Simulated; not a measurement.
# AlN: a point defect seen from the nuclei (Ge on an N site), part 2 of 3

How do the nuclei near a point defect see it? The defect is Ge on an N site in AlN (cell charge -1), first unrelaxed. The cell is a supercell built from an entry of the Crystallography Open Database (COD; perhaps a calculated or model structure). Planned: a single point, then a relaxation, then a check of chi_scale with xc_grid.

DFT, PBE, plane-wave PAW, default files, scalar-relativistic, as far as a step names no other.

## 3. Ions relaxed

A COD entry behind a cell of this session may itself be a prediction, so a difference from it is no test against experiment.

Edit input.yaml of step 2 so:

```diff
@@ -75,5 +75,4 @@
     contact_densities: true
-  write_density: true
-  write_potential: true
-  elf: true
-  volumetric_format: npy
+relax:
+  f_tol: 0.03
+  max_steps: 40
```

Run with:

```sh
$ dft run input.yaml --threads 1 --pin off --max-ram 3072MiB --backend cpu --events-out ev --progress --plain --runs-dir out
```

Output:

```text
Warning: output.stress: scf.convergence.dr2_threshold = 1e-7 eV (the SCF's general default) is looser than the 5.4e-9 eV advised for a printed stress (1e-10 eV for each atom of the cell: 54). What an SCF threshold leaves in a stress goes as its square root, and in the free energy as the threshold itself, and one threshold admits the most on a small cell: of the crystals measured, under no hybrid functional and no lock of the moments, on runs that ended without the residual-converged pass, on stresses that held no estimate of that error, the worst erred by over 100 MPa in a component at 1e-7 eV an atom and by under 5 at 1e-10. Every solve of this run answers to scf.convergence.dr2_threshold, and the tensor of one is reported: a single SCF on the reported geometry and on this run's grids (its basis.xc_grid and basis.ecutrho_ratio typed), with scf.convergence.dr2_threshold at 5.4e-9 eV or tighter, prints it and tightens no other solve. Else set scf.convergence.dr2_threshold to 5.4e-9 eV or tighter. The threshold is an SCF's pass mark: one that does not reach it within its budget of iterations ends unconverged, or closes short of it on a stop that the run arms, and scf.convergence.dr2_threshold's page says what that costs each kind of run
Warning: RAYON_NUM_THREADS=1 ignored (pool sized by the plan → 1); use --threads N
[... 10 set-up lines as earlier in the session ...]
Crystal: 54 atoms, lattice volume = 412.222 Å³
Basis set: ecut = 420 eV, 7991 PW (Γ), exchange–correlation on 120×120×120 points (8 copies of the dense FFT grid, shifted against one another)
Bands: 167, of which v1, the nominal top of the filled ones, is band 113 counted from 1 (112 counted from 0)
[... 2 set-up lines as earlier in the session ...]
k-points: 4 of 27
[... 10 set-up lines as earlier in the session ...]
SCF iter   1: F=—  HF=-28820.459391 eV  |F-HF|=—  |Δ(HF+E_count)|=         —  Δρ=9.22e-3  dr2=5.39e-1  ethr=1.77e-3  ⟨swp⟩=11.2  Hψ=4537  notcnv=0  defer=52
preconditioner: auto → Resta (q_TF=auto, 2.468 Å⁻¹)  ε∞=3.9  [insulator: Δε(μ)=3.183 eV  Ē_g=16.014 eV  σ=0.010 eV  W_gap=1.00  n_scr=112 (ndim 8)  ℏωp=27.5 eV  f_vac=0.000  D(μ)=0.00/eV (n_scr^D=0)  ε∞_Penn≈3.9]
SCF iter   2: F=—  HF=-28820.298580 eV  |F-HF|=—  |Δ(HF+E_count)|=   1.61e-1  Δρ=3.05e-3  dr2=7.47e-2  ethr=2.38e-4  ⟨swp⟩=2.8  Hψ=1265  notcnv=0  defer=189
SCF iter   3: F=—  HF=-28820.270685 eV  |F-HF|=—  |Δ(HF+E_count)|=   2.79e-2  Δρ=1.33e-3  dr2=9.65e-3  ethr=3.31e-5  ⟨swp⟩=3.5  Hψ=975  notcnv=0  defer=192
SCF iter   4: F=—  HF=-28820.268389 eV  |F-HF|=—  |Δ(HF+E_count)|=   2.30e-3  Δρ=3.47e-4  dr2=4.38e-4  ethr=4.27e-6  ⟨swp⟩=2.8  Hψ=1011  notcnv=0  defer=192
SCF iter   5: F=—  HF=-28820.268342 eV  |F-HF|=—  |Δ(HF+E_count)|=   4.70e-5  Δρ=1.54e-4  dr2=6.77e-5  ethr=1.94e-7  ⟨swp⟩=2.0  Hψ=1024  notcnv=0  defer=192
SCF iter   6: F=-28820.268338 eV  HF=-28820.268342 eV  |F-HF|=3.28e-6  |Δ(HF+E_count)|=   4.03e-7  Δρ=3.36e-5  dr2=4.15e-6  ethr=9.96e-9  ⟨swp⟩=4.0  Hψ=1916  notcnv=0
SCF 1 converged in 6 iterations: F = -28820.268338 eV  dr2 = 4.15e-6
relax step   1: F+E_penalty+E_count = -28820.26833831 eV  Δ(F+E_penalty+E_count) = +0.000e0 eV  max|allowed force component| = 6.132e0 eV/Å  Δτ_max = 0.0000 Å  (6 SCF iters, dr2 threshold 2.25e-5 eV, accepted)
Initial density: handed on by an earlier stage of this run
Initial wavefunctions: those handed on with the density
iter 1 solved again at ethr=1.29e-4 eV; its pass at ethr=3.10e-3 eV (dr2=2.91e-1 eV) is discarded
SCF iter   1: F=—  HF=-28823.050330 eV  |F-HF|=—  |Δ(HF+E_count)|=         —  Δρ=8.53e-3  dr2=2.96e-1  ethr=1.29e-4  ⟨swp⟩=2.0  Hψ=3028  notcnv=0  defer=187
preconditioner: auto → Resta (q_TF=auto, 2.468 Å⁻¹)  ε∞=3.9  [insulator: Δε(μ)=2.663 eV  Ē_g=16.017 eV  σ=0.010 eV  W_gap=1.00  n_scr=112 (ndim 8)  ℏωp=27.5 eV  f_vac=0.000  D(μ)=0.00/eV (n_scr^D=0)  ε∞_Penn≈3.9]
SCF iter   2: F=—  HF=-28822.982536 eV  |F-HF|=—  |Δ(HF+E_count)|=   6.78e-2  Δρ=4.43e-3  dr2=6.64e-2  ethr=1.29e-4  ⟨swp⟩=2.0  Hψ=690  notcnv=0  defer=187
SCF iter   3: F=—  HF=-28822.966857 eV  |F-HF|=—  |Δ(HF+E_count)|=   1.57e-2  Δρ=9.85e-4  dr2=3.53e-3  ethr=2.94e-5  ⟨swp⟩=2.8  Hψ=969  notcnv=0  defer=192
SCF iter   4: F=—  HF=-28822.965694 eV  |F-HF|=—  |Δ(HF+E_count)|=   1.16e-3  Δρ=3.25e-4  dr2=4.51e-4  ethr=1.56e-6  ⟨swp⟩=2.0  Hψ=1092  notcnv=0  defer=192
SCF iter   5: F=—  HF=-28822.965453 eV  |F-HF|=—  |Δ(HF+E_count)|=   2.42e-4  Δρ=8.96e-5  dr2=2.94e-5  ethr=1.99e-7  ⟨swp⟩=2.0  Hψ=992  notcnv=0  defer=192
SCF iter   6: F=-28822.965440 eV  HF=-28822.965441 eV  |F-HF|=1.31e-6  |Δ(HF+E_count)|=   1.14e-5  Δρ=3.25e-5  dr2=3.37e-6  ethr=1.30e-8  ⟨swp⟩=4.0  Hψ=1651  notcnv=0
SCF 2 converged in 6 iterations: F = -28822.965440 eV  dr2 = 3.37e-6
relax step   2: F+E_penalty+E_count = -28822.96543985 eV  Δ(F+E_penalty+E_count) = -2.697e0 eV  max|allowed force component| = 1.111e0 eV/Å  Δτ_max = 0.1080 Å  (6 SCF iters, dr2 threshold 1.00e-4 eV, accepted)
SCF iter   1: F=—  HF=-28823.411511 eV  |F-HF|=—  |Δ(HF+E_count)|=         —  Δρ=4.31e-3  dr2=1.18e-1  ethr=1.98e-4  ⟨swp⟩=4.8  Hψ=1378  notcnv=0  defer=192
preconditioner: auto → Resta (q_TF=auto, 2.468 Å⁻¹)  ε∞=3.9  [insulator: Δε(μ)=2.670 eV  Ē_g=16.017 eV  σ=0.010 eV  W_gap=1.00  n_scr=112 (ndim 8)  ℏωp=27.5 eV  f_vac=0.000  D(μ)=0.00/eV (n_scr^D=0)  ε∞_Penn≈3.9]
SCF iter   2: F=—  HF=-28823.378924 eV  |F-HF|=—  |Δ(HF+E_count)|=   3.26e-2  Δρ=1.88e-3  dr2=2.07e-2  ethr=5.22e-5  ⟨swp⟩=3.0  Hψ=962  notcnv=0  defer=192
SCF iter   3: F=—  HF=-28823.373495 eV  |F-HF|=—  |Δ(HF+E_count)|=   5.43e-3  Δρ=3.54e-4  dr2=3.66e-4  ethr=9.16e-6  ⟨swp⟩=3.2  Hψ=842  notcnv=0  defer=192
SCF iter   4: F=—  HF=-28823.373404 eV  |F-HF|=—  |Δ(HF+E_count)|=   9.06e-5  Δρ=1.29e-4  dr2=3.88e-5  ethr=3.41e-8  ⟨swp⟩=3.0  Hψ=2219  notcnv=0
SCF iter   5: F=-28823.373397 eV  HF=-28823.373402 eV  |F-HF|=4.93e-6  |Δ(HF+E_count)|=   1.86e-6  Δρ=3.25e-5  dr2=3.43e-6  ethr=1.72e-8  ⟨swp⟩=3.0  Hψ=1588  notcnv=0
SCF 3 converged in 5 iterations: F = -28823.373397 eV  dr2 = 3.43e-6
relax step   3: F+E_penalty+E_count = -28823.37339737 eV  Δ(F+E_penalty+E_count) = -4.080e-1 eV  max|allowed force component| = 2.499e-1 eV/Å  Δτ_max = 0.0288 Å  (5 SCF iters, dr2 threshold 7.71e-5 eV, accepted)
SCF iter   1: F=—  HF=-28823.410943 eV  |F-HF|=—  |Δ(HF+E_count)|=         —  Δρ=1.59e-3  dr2=1.44e-2  ethr=6.37e-5  ⟨swp⟩=4.8  Hψ=1397  notcnv=0  defer=192
preconditioner: auto → Resta (q_TF=auto, 2.468 Å⁻¹)  ε∞=3.9  [insulator: Δε(μ)=2.783 eV  Ē_g=16.029 eV  σ=0.010 eV  W_gap=1.00  n_scr=112 (ndim 8)  ℏωp=27.5 eV  f_vac=0.000  D(μ)=0.00/eV (n_scr^D=0)  ε∞_Penn≈3.9]
SCF iter   2: F=—  HF=-28823.406743 eV  |F-HF|=—  |Δ(HF+E_count)|=   4.20e-3  Δρ=6.78e-4  dr2=2.68e-3  ethr=6.37e-6  ⟨swp⟩=3.5  Hψ=1121  notcnv=0  defer=192
SCF iter   3: F=—  HF=-28823.406848 eV  |F-HF|=—  |Δ(HF+E_count)|=   1.06e-4  Δρ=1.70e-4  dr2=9.66e-5  ethr=1.19e-6  ⟨swp⟩=2.2  Hψ=820  notcnv=0  defer=192
SCF iter   4: F=—  HF=-28823.406824 eV  |F-HF|=—  |Δ(HF+E_count)|=   2.46e-5  Δρ=5.85e-5  dr2=1.34e-5  ethr=4.27e-8  ⟨swp⟩=2.0  Hψ=928  notcnv=0  defer=192
SCF iter   5: F=-28823.406819 eV  HF=-28823.406821 eV  |F-HF|=2.17e-6  |Δ(HF+E_count)|=   2.64e-6  Δρ=1.63e-5  dr2=1.03e-6  ethr=1.73e-9  ⟨swp⟩=4.0  Hψ=1916  notcnv=0
SCF 4 converged in 5 iterations: F = -28823.406819 eV  dr2 = 1.03e-6
relax step   4: F+E_penalty+E_count = -28823.40681882 eV  Δ(F+E_penalty+E_count) = -3.342e-2 eV  max|allowed force component| = 1.464e-2 eV/Å  Δτ_max = 0.0093 Å  (5 SCF iters, dr2 threshold 3.90e-6 eV, accepted)
iter 1 solved again at ethr=4.81e-10 eV; its pass at ethr=3.10e-3 eV (dr2=1.09e-6 eV) is discarded
SCF iter   1: F=—  HF=-28823.406190 eV  |F-HF|=—  |Δ(HF+E_count)|=         —  Δρ=1.69e-5  dr2=1.09e-6  ethr=4.81e-10  ⟨swp⟩=1.0  Hψ=1576  notcnv=0  defer=192
preconditioner: auto → Resta (q_TF=auto, 2.468 Å⁻¹)  ε∞=3.9  [insulator: Δε(μ)=2.810 eV  Ē_g=16.031 eV  σ=0.010 eV  W_gap=1.00  n_scr=112 (ndim 8)  ℏωp=27.5 eV  f_vac=0.000  D(μ)=0.00/eV (n_scr^D=0)  ε∞_Penn≈3.9]
SCF iter   2: F=—  HF=-28823.406820 eV  |F-HF|=—  |Δ(HF+E_count)|=   6.30e-4  Δρ=6.23e-6  dr2=1.90e-7  ethr=4.81e-10  ⟨swp⟩=2.0  Hψ=928  notcnv=0  defer=192
SCF iter   3: F=-28823.406820 eV  HF=-28823.406820 eV  |F-HF|=3.56e-8  |Δ(HF+E_count)|=   4.02e-8  Δρ=3.97e-6  dr2=7.76e-8  ethr=4.42e-11  ⟨swp⟩=4.0  Hψ=1750  notcnv=0
SCF 5 converged in 3 iterations: F = -28823.406820 eV  dr2 = 7.76e-8
relax step   5: F+E_penalty+E_count = -28823.40682011 eV  Δ(F+E_penalty+E_count) = -1.290e-6 eV  max|allowed force component| = 1.461e-2 eV/Å  Δτ_max = 0.0000 Å  (3 SCF iters, accepted)
NSCF: frozen V_eff on 4 k-points
the band table was solved once a step of the walk had ended and its energy, with any forces and stress, was formed, with the checks that follow a solve (3940 applications of the Hamiltonian). They found nothing against the state; the energy, forces and stress were not computed again (output.eigenvalues in the input reference)
SCF converged after 3 iterations
Free energy (F): -28823.406820 eV
Harris-Foulkes:  -28823.406820 eV  (|F-HF|=3.56e-8)
Internal energy: -28823.406820 eV  (E = F + TS)
E sigma→0 (E₀):  -28823.406820 eV
Fermi energy:    16.426604 eV
--- Per-component energies (eV) ---
[... 15 lines left out ...]
--- Forces (eV/Å), atoms counted from 1 ---
  atom   1  Al    -0.00399402    -0.00399402    -0.00399402
  atom   2  Al    -0.00000000    -0.00000000     0.01460883
  atom   3  Al     0.00399402     0.00399402    -0.00399402
  atom   4  Al     0.00000000     0.01460883    -0.00000000
  atom   5  Al    -0.01460883     0.00000000     0.00000000
  atom   6  Al    -0.01428322     0.01428322     0.00000000
[... 48 lines left out ...]
  max |Σ_I F_I| component: 1.56e-17 eV/Å
--- Stress (GPa, compression-positive) ---
       42.151809       0.000000       0.000000
        0.000000      42.151809       0.000000
       -0.000000      -0.000000      42.151809
  P = ⅓ Tr σ = 42.1518 GPa (421.518 kbar)
--- PAW observables at the nuclei: V_zz in 10²¹ V/m², potentials from the cell's mean, atoms counted from 1 ---
  atom   1  Al V_zz =    +0.059390   η = 0.0000   by run symmetry: allowed   C_q = +0.2105 MHz
            electrostatic potential = -1236.182880 V   contact ρ = 10079.153087 e/Å³
  atom   2  Al V_zz =    -4.805891   η = 0.0000   by run symmetry: allowed   C_q = -17.0358 MHz
            electrostatic potential = -1237.020526 V   contact ρ = 10080.655987 e/Å³
  atom   3  Al V_zz =    +0.059390   η = 0.0000   by run symmetry: allowed   C_q = +0.2105 MHz
            electrostatic potential = -1236.182880 V   contact ρ = 10079.153087 e/Å³
  atom   4  Al V_zz =    -4.805891   η = 0.0000   by run symmetry: allowed   C_q = -17.0358 MHz
            electrostatic potential = -1237.020526 V   contact ρ = 10080.655987 e/Å³
  atom   5  Al V_zz =    -4.805891   η = 0.0000   by run symmetry: allowed   C_q = -17.0358 MHz
            electrostatic potential = -1237.020526 V   contact ρ = 10080.655987 e/Å³
  atom   6  Al V_zz =    +0.359487   η = 0.9990   by run symmetry: allowed   C_q = +1.2743 MHz
            electrostatic potential = -1236.306662 V   contact ρ = 10079.210609 e/Å³
  atom   7  Al V_zz =    +0.059390   η = 0.0000   by run symmetry: allowed   C_q = +0.2105 MHz
            electrostatic potential = -1236.182880 V   contact ρ = 10079.153087 e/Å³
  atom   8  Al V_zz =    +0.359487   η = 0.9990   by run symmetry: allowed   C_q = +1.2743 MHz
            electrostatic potential = -1236.306662 V   contact ρ = 10079.210609 e/Å³
  atom   9  Al V_zz =    +0.359487   η = 0.9990   by run symmetry: allowed   C_q = +1.2743 MHz
            electrostatic potential = -1236.306662 V   contact ρ = 10079.210609 e/Å³
  atom  10  Al V_zz =    -4.805891   η = 0.0000   by run symmetry: allowed   C_q = -17.0358 MHz
            electrostatic potential = -1237.020526 V   contact ρ = 10080.655987 e/Å³
  atom  11  Al V_zz =    -4.805891   η = 0.0000   by run symmetry: allowed   C_q = -17.0358 MHz
            electrostatic potential = -1237.020526 V   contact ρ = 10080.655987 e/Å³
  atom  12  Al V_zz =    +0.359487   η = 0.9990   by run symmetry: allowed   C_q = +1.2743 MHz
            electrostatic potential = -1236.306662 V   contact ρ = 10079.210609 e/Å³
  atom  13  Al V_zz =    -4.805891   η = 0.0000   by run symmetry: allowed   C_q = -17.0358 MHz
            electrostatic potential = -1237.020526 V   contact ρ = 10080.655987 e/Å³
  atom  14  Al V_zz =    +0.059390   η = 0.0000   by run symmetry: allowed   C_q = +0.2105 MHz
            electrostatic potential = -1236.182880 V   contact ρ = 10079.153087 e/Å³
  atom  15  Al V_zz =    +0.059390   η = 0.0000   by run symmetry: allowed   C_q = +0.2105 MHz
            electrostatic potential = -1236.182880 V   contact ρ = 10079.153087 e/Å³
  atom  16  Al V_zz =    +0.359487   η = 0.9990   by run symmetry: allowed   C_q = +1.2743 MHz
            electrostatic potential = -1236.306662 V   contact ρ = 10079.210609 e/Å³
  atom  17  Al V_zz =    +0.059390   η = 0.0000   by run symmetry: allowed   C_q = +0.2105 MHz
            electrostatic potential = -1236.182880 V   contact ρ = 10079.153087 e/Å³
  atom  18  Al V_zz =    +0.359487   η = 0.9990   by run symmetry: allowed   C_q = +1.2743 MHz
            electrostatic potential = -1236.306662 V   contact ρ = 10079.210609 e/Å³
  atom  19  Al V_zz =    +0.059390   η = 0.0000   by run symmetry: allowed   C_q = +0.2105 MHz
            electrostatic potential = -1236.182880 V   contact ρ = 10079.153087 e/Å³
  atom  20  Al V_zz =    +0.359487   η = 0.9990   by run symmetry: allowed   C_q = +1.2743 MHz
            electrostatic potential = -1236.306662 V   contact ρ = 10079.210609 e/Å³
  atom  21  Al V_zz =    +0.359487   η = 0.9990   by run symmetry: allowed   C_q = +1.2743 MHz
            electrostatic potential = -1236.306662 V   contact ρ = 10079.210609 e/Å³
  atom  22  Al V_zz =    +0.359487   η = 0.9990   by run symmetry: allowed   C_q = +1.2743 MHz
            electrostatic potential = -1236.306662 V   contact ρ = 10079.210609 e/Å³
  atom  23  Al V_zz =    +0.059390   η = 0.0000   by run symmetry: allowed   C_q = +0.2105 MHz
            electrostatic potential = -1236.182880 V   contact ρ = 10079.153087 e/Å³
  atom  24  Al V_zz =    +0.359487   η = 0.9990   by run symmetry: allowed   C_q = +1.2743 MHz
            electrostatic potential = -1236.306662 V   contact ρ = 10079.210609 e/Å³
  atom  25  Al V_zz =    +0.359487   η = 0.9990   by run symmetry: allowed   C_q = +1.2743 MHz
            electrostatic potential = -1236.306662 V   contact ρ = 10079.210609 e/Å³
  atom  26  Al V_zz =    +0.359487   η = 0.9990   by run symmetry: allowed   C_q = +1.2743 MHz
            electrostatic potential = -1236.306662 V   contact ρ = 10079.210609 e/Å³
  atom  27  Al V_zz =    +0.000000   η = 0.0000   by run symmetry: forbidden   C_q = +0.0000 MHz
            electrostatic potential = -1236.151172 V   contact ρ = 10078.910956 e/Å³
  atom  28  Ge V_zz =    -0.000000   η = 0.0000   by run symmetry: forbidden   C_q = +0.0000 MHz
            electrostatic potential = -4331.693747 V   contact ρ = 210256.282904 e/Å³
  atom  29  N  V_zz =    -2.206889   η = 0.3304   by run symmetry: allowed   C_q = -1.0907 MHz
            electrostatic potential = -522.569626 V   contact ρ = 1412.269829 e/Å³
  atom  30  N  V_zz =    -2.206889   η = 0.3304   by run symmetry: allowed   C_q = -1.0907 MHz
            electrostatic potential = -522.569626 V   contact ρ = 1412.269829 e/Å³
  atom  31  N  V_zz =    -2.206889   η = 0.3304   by run symmetry: allowed   C_q = -1.0907 MHz
            electrostatic potential = -522.569626 V   contact ρ = 1412.269829 e/Å³
  atom  32  N  V_zz =    +0.273383   η = 0.0000   by run symmetry: allowed   C_q = +0.1351 MHz
            electrostatic potential = -522.312602 V   contact ρ = 1412.131102 e/Å³
  atom  33  N  V_zz =    -2.206889   η = 0.3304   by run symmetry: allowed   C_q = -1.0907 MHz
            electrostatic potential = -522.569626 V   contact ρ = 1412.269829 e/Å³
  atom  34  N  V_zz =    -2.206889   η = 0.3304   by run symmetry: allowed   C_q = -1.0907 MHz
            electrostatic potential = -522.569626 V   contact ρ = 1412.269829 e/Å³
  atom  35  N  V_zz =    -2.206889   η = 0.3304   by run symmetry: allowed   C_q = -1.0907 MHz
            electrostatic potential = -522.569626 V   contact ρ = 1412.269829 e/Å³
  atom  36  N  V_zz =    +0.273383   η = 0.0000   by run symmetry: allowed   C_q = +0.1351 MHz
            electrostatic potential = -522.312602 V   contact ρ = 1412.131102 e/Å³
  atom  37  N  V_zz =    -2.206889   η = 0.3304   by run symmetry: allowed   C_q = -1.0907 MHz
            electrostatic potential = -522.569626 V   contact ρ = 1412.269829 e/Å³
  atom  38  N  V_zz =    +0.273383   η = 0.0000   by run symmetry: allowed   C_q = +0.1351 MHz
            electrostatic potential = -522.312602 V   contact ρ = 1412.131102 e/Å³
  atom  39  N  V_zz =    -2.206889   η = 0.3304   by run symmetry: allowed   C_q = -1.0907 MHz
            electrostatic potential = -522.569626 V   contact ρ = 1412.269829 e/Å³
  atom  40  N  V_zz =    +0.273383   η = 0.0000   by run symmetry: allowed   C_q = +0.1351 MHz
            electrostatic potential = -522.312602 V   contact ρ = 1412.131102 e/Å³
  atom  41  N  V_zz =    +0.273383   η = 0.0000   by run symmetry: allowed   C_q = +0.1351 MHz
            electrostatic potential = -522.312602 V   contact ρ = 1412.131102 e/Å³
  atom  42  N  V_zz =    -0.350432   η = 0.0000   by run symmetry: allowed   C_q = -0.1732 MHz
            electrostatic potential = -522.047507 V   contact ρ = 1412.089334 e/Å³
  atom  43  N  V_zz =    -2.206889   η = 0.3304   by run symmetry: allowed   C_q = -1.0907 MHz
            electrostatic potential = -522.569626 V   contact ρ = 1412.269829 e/Å³
  atom  44  N  V_zz =    -0.350432   η = 0.0000   by run symmetry: allowed   C_q = -0.1732 MHz
            electrostatic potential = -522.047507 V   contact ρ = 1412.089334 e/Å³
  atom  45  N  V_zz =    -0.350432   η = 0.0000   by run symmetry: allowed   C_q = -0.1732 MHz
            electrostatic potential = -522.047507 V   contact ρ = 1412.089334 e/Å³
  atom  46  N  V_zz =    -2.206889   η = 0.3304   by run symmetry: allowed   C_q = -1.0907 MHz
            electrostatic potential = -522.569626 V   contact ρ = 1412.269829 e/Å³
  atom  47  N  V_zz =    -2.206889   η = 0.3304   by run symmetry: allowed   C_q = -1.0907 MHz
            electrostatic potential = -522.569626 V   contact ρ = 1412.269829 e/Å³
  atom  48  N  V_zz =    +0.273383   η = 0.0000   by run symmetry: allowed   C_q = +0.1351 MHz
            electrostatic potential = -522.312602 V   contact ρ = 1412.131102 e/Å³
  atom  49  N  V_zz =    -2.206889   η = 0.3304   by run symmetry: allowed   C_q = -1.0907 MHz
            electrostatic potential = -522.569626 V   contact ρ = 1412.269829 e/Å³
  atom  50  N  V_zz =    -0.350432   η = 0.0000   by run symmetry: allowed   C_q = -0.1732 MHz
            electrostatic potential = -522.047507 V   contact ρ = 1412.089334 e/Å³
  atom  51  N  V_zz =    -0.350432   η = 0.0000   by run symmetry: allowed   C_q = -0.1732 MHz
            electrostatic potential = -522.047507 V   contact ρ = 1412.089334 e/Å³
  atom  52  N  V_zz =    +0.273383   η = 0.0000   by run symmetry: allowed   C_q = +0.1351 MHz
            electrostatic potential = -522.312602 V   contact ρ = 1412.131102 e/Å³
  atom  53  N  V_zz =    -0.350432   η = 0.0000   by run symmetry: allowed   C_q = -0.1732 MHz
            electrostatic potential = -522.047507 V   contact ρ = 1412.089334 e/Å³
  atom  54  N  V_zz =    +0.273383   η = 0.0000   by run symmetry: allowed   C_q = +0.1351 MHz
            electrostatic potential = -522.312602 V   contact ρ = 1412.131102 e/Å³
--- Band table (eV) ---
[... 4 lines left out ...]
--- Relaxed structure (5 steps of the walk, 5 accepted, 0 SCFs on fresh bases) ---
  F+E_penalty+E_count = -28823.40682011 eV   max|allowed force component| = 1.461e-2 eV/Å
  atoms:
[... 54 lines left out ...]
--- Löwdin populations: 54 sites ---
  site symbol       q [e]
[... 54 lines left out ...]
  spilling = 0.009942 (of n_electrons = 226.000000)
```

Wall time 82 s (1 thread of Intel Xeon Platinum 8488C (Sapphire Rapids), shared host); peak memory 1 GiB.

Relaxation path:

```
step  energy change (eV)  largest force component (eV/Å)
   1              0.0000                           6.132
   2             -2.6971                           1.111
   3             -3.1051                           0.250
   4             -3.1385                           0.015
   5             -3.1385                           0.015
```

Atom 13 and its like (Al) moved farthest, 0.142 Å; the mean move was 0.039 Å.

At the end: gap on the mesh 2.81 eV, largest force 0.020 eV/Å, pressure 42.2 GPa.

What changed since step 2 (V_zz in 10²¹ V/m²):

```
site          atoms  V_zz, PBE  V_zz, PBE relaxed  η, PBE  η, PBE relaxed
  Ge             28       0.00               0.00       –               –
 Al2     2, 4, 5, …      -3.88              -4.81    0.00            0.00
 N29  29, 30, 31, …      -1.06              -2.21    0.06            0.33
 Al1     1, 3, 7, …     -0.054              0.059    0.00            0.00
 N42  42, 44, 45, …     -0.082              -0.35    0.00            0.00
 Al6     6, 8, 9, …       0.21               0.36    1.00            1.00
 N32  32, 36, 38, …       0.20               0.27    0.00            0.00
Al27             27       0.00               0.00       –               –
```

The printed gradients, by site:

```
site              atoms  distance from the defect (Å)  V_zz (10²¹ V/m²)     η     C_Q (MHz)
  Ge                 28                          0.00              0.00     –      0 (⁷³Ge)
 Al2     2, 4, 5, 10, …                          2.11             -4.81  0.00  -17.0 (²⁷Al)
 N29  29, 30, 31, 33, …                          2.84             -2.21  0.33   -1.09 (¹⁴N)
 Al1     1, 3, 7, 14, …                          3.40             0.059  0.00  0.211 (²⁷Al)
 N42  42, 44, 45, 50, …                          3.97             -0.35  0.00  -0.173 (¹⁴N)
 Al6     6, 8, 9, 12, …                          4.40              0.36  1.00   1.27 (²⁷Al)
 N32  32, 36, 38, 40, …                          4.82              0.27  0.00   0.135 (¹⁴N)
Al27                 27                          5.91              0.00     –      0 (²⁷Al)
```

Direction of the V_zz axis (Cartesian unit vector):

```
site  atom      x     y     z
 Al1     1   0.58  0.58  0.58
 Al2     2   0.00  0.00  1.00
 N29    29   0.71  0.71  0.00
 N32    32  -0.58  0.58  0.58
 N42    42   0.00  0.00  1.00
```

The sizes of the gradients above 0.15 moved by 75 % in the median, over a factor of two at the site that moves most (small gradients counted from 0.15; N42, -0.082 to -0.35).

[end of part 2 of 3]
